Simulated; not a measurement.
# GaH3+ (doublet): inputs that go wrong at scale of all distances = 1.284

3 inputs are run for GaH3+ (doublet) as typed; the log has to tell whether the result can be used and what must change.

Method: the settings change from run to run; program: unnamed code, Gaussian basis.

14 further runs of the same task are left out: 1 for a known fault of the program, 12 that didn't finish, 1 set aside as unsound or not needed.

## 1. The geometry

The geometry derives from a PBE0/def2-TZVP stationary point (not a proven minimum). All distances are scaled together. No spin-orbit coupling is included. The filled d shell of Ga may be among the frozen orbitals whatever the setting's name suggests; the logs give the count.

4 atoms, charge 1, spin multiplicity 2.

Atoms are counted from 1 here; the program's logs count them from 0.

Bond lengths: Ga1–H3 1.967 Å, Ga1–H4 1.967 Å. Angles: H3–Ga1–H4 170.9°.

## 2. Try 1

File in.yaml:

```yaml
crystal:
  periodic: [false, false, false]
  atoms:
    - {symbol: Ga, position_ang: [0.000000, 0.032528, 0.000000]}
    - {symbol: H, position_ang: [0.000000, -2.628679, 0.000000]}
    - {symbol: H, position_ang: [0.000000, 0.189310, -1.960886]}
    - {symbol: H, position_ang: [0.000000, 0.189310, 1.960886]}
basis:
  gaussian: {orbitals: aug-cc-pVDZ}
total_charge: 1
magnetization: {spin_polarized: false, initial_magnetization: 1}
correlation: {method: mp2, electrons: outside_noble_gas}
frozen_core: true
```

On the command line:

```bash
> dft run in.yaml --threads 1 --pin off --events-out ev --progress --plain --max-ram 2393MiB
```

Log:

```text
Error: YAML parse error: error: line 13 column 1: unknown field `frozen_core`, expected one of crystal, accuracy, basis, kpoints, hamiltonian, magnetization, projection, total_charge, correlation, batch, efield, external_charges, scf, relax, neb, saddle, md, ramp, phonons, dielectric, real_time, elastic, magnetic_configurations, gw, evaluate, workflow, output, checkpoint, execution
  --> <input>:13:1
   |
11 | magnetization: {spin_polarized: false, initial_magnetization: 1}
12 | correlation: {method: mp2, electrons: outside_noble_gas}
13 | frozen_core: true
   | ^ unknown field `frozen_core`, expected one of crystal, accuracy, basis, kpoints, hamiltonian, magnetization, projection, total_charge, correlation, batch, efield, external_charges, scf, relax, neb, saddle, md, ramp, phonons, dielectric, real_time, elastic, magnetic_configurations, gw, evaluate, workflow, output, checkpoint, execution
```

Run time: 0.03 s. Hardware: 1 thread of Arm Neoverse V2, shared host.

**Diagnosis.** The run was refused. The input holds a key that the program doesn't read here. Cure: remove it or spell it as the reference does.

## 3. Try 2

File in.yaml:

```yaml
crystal:
  periodic: [false, false, false]
  atoms:
    - {symbol: Ga, position_ang: [0.000000, 0.032528, 0.000000]}
    - {symbol: H, position_ang: [0.000000, -2.628679, 0.000000]}
    - {symbol: H, position_ang: [0.000000, 0.189310, -1.960886]}
    - {symbol: H, position_ang: [0.000000, 0.189310, 1.960886]}
basis:
  gaussian: {orbitals: "6-31G*"}
total_charge: 1
correlation: {method: fic_mrcisd_q, electrons: valence, active_space: {window: {electrons: 3, orbitals: 3}}}
magnetization: {spin_polarized: true, initial_magnetization: 1}
```

Same command.

Log:

```text
Error: invalid value for `correlation.active_space`: it starts from restricted Hartree–Fock orbitals; set hamiltonian.xc: hf without magnetization.spin_polarized
```

It took 0.03 s on 1 thread of Arm Neoverse V2, shared host.

What is wrong: The run was refused. An active space is asked on unrestricted orbitals. To mend it, drop spin_polarized: true.

## 4. Try 3

File in.yaml:

```yaml
crystal:
  periodic: [false, false, false]
  atoms:
    - {symbol: Ga, position_ang: [0.000000, 0.061468, 0.000000]}
    - {symbol: H, position_ang: [0.000000, -4.967415, 0.000000]}
    - {symbol: H, position_ang: [0.000000, 0.357739, -3.705486]}
    - {symbol: H, position_ang: [0.000000, 0.357739, 3.705486]}
basis:
  gaussian: {orbitals: def2-SVPD}
total_charge: 1
magnetization: {spin_polarized: false, initial_magnetization: 1}
hamiltonian: {xc: {name: B3LYP}}
correlation: {method: ccsdt_q_b, electrons: outside_noble_gas, diis_vectors: 4}
```

Same command.

Log, shortened:

```text
Functional definition: B3LYP
  name "B3LYP"
  cite "Stephens, Devlin, Chabalowski & Frisch, J. Phys. Chem. 98, 11623 (1994) doi:10.1021/j100096a001"
  cite "Becke, Phys. Rev. A 38, 3098 (1988) doi:10.1103/PhysRevA.38.3098"
  cite "Lee, Yang & Parr, Phys. Rev. B 37, 785 (1988) doi:10.1103/PhysRevB.37.785"
  cite "Vosko, Wilk & Nusair, Can. J. Phys. 58, 1200 (1980) doi:10.1139/p80-159"
[...]
970 factors; integrals over basis functions are off by at most 1.9e-7 eV
[...]
mean field -52403.89782693 eV, -1925.8077245020 hartree, gradient 2.4e-6 eV, S^2 0.750000; 3 other end points of the search recorded, 0 dependent functions left out
unrestricted determinant -52362.06047322 eV, -1924.2702301115 hartree, S^2 1.7500
14 core orbitals not correlated: weight in the atoms' cores, before any rotation towards them, 1.000 or more for the frozen orbitals, at most 0.000 for the correlated occupied ones
reference -52355.22322343 eV, -1924.0189658160 hartree; 3, 2 occupied and 45, 46 virtual orbitals, 970 factors
second order -10.02215734 eV of doubles, -0.22861436 eV of singles
cycle   1  -3.31566139 eV  change    -1.3e0 eV  update   1.6e-1
[...]
cycle  29  -7.63659981 eV  change   -3.2e-8 eV  update   2.4e-8
perturbative correction -0.00009701 eV, -0.0000035650 hartree
WARN: these amplitudes may be one of several solutions (largest doubles amplitude 1.00, level shift 15.95 eV)
Total energy: -52362.85992025 eV, -1924.2996092478 hartree
```

It took 38 s on 1 thread of Arm Neoverse V2, shared host; peak memory 0.33 GiB.

What is wrong: The run converged, which proves nothing about the input. The coordinates are scaled by the bohr-ångström factor. The shortest distance is 3.72 Å, against 1.97 Å in the geometry of step 1. Its energy belongs to another geometry. To mend it, restore the coordinates in ångström.

## 5. Summary

```csv
try,level,ended,cause,time
1,MP2 on ROHF/aug-cc-pVDZ,refused,the input holds a key that the program doesn't read here,0.03 s
2,"MRCISD+Q(3,3)/6-31G*",refused,an active space is asked on unrestricted orbitals,0.03 s
3,CCSDT(Q)/B/def2-SVPD,converged,the coordinates are scaled by the bohr-ångström factor,38 s
```

2 refused, 1 converged. The input that converges on a wrong geometry or spin is the dangerous one: no error points at it, so geometry and ⟨S²⟩ have to be checked.
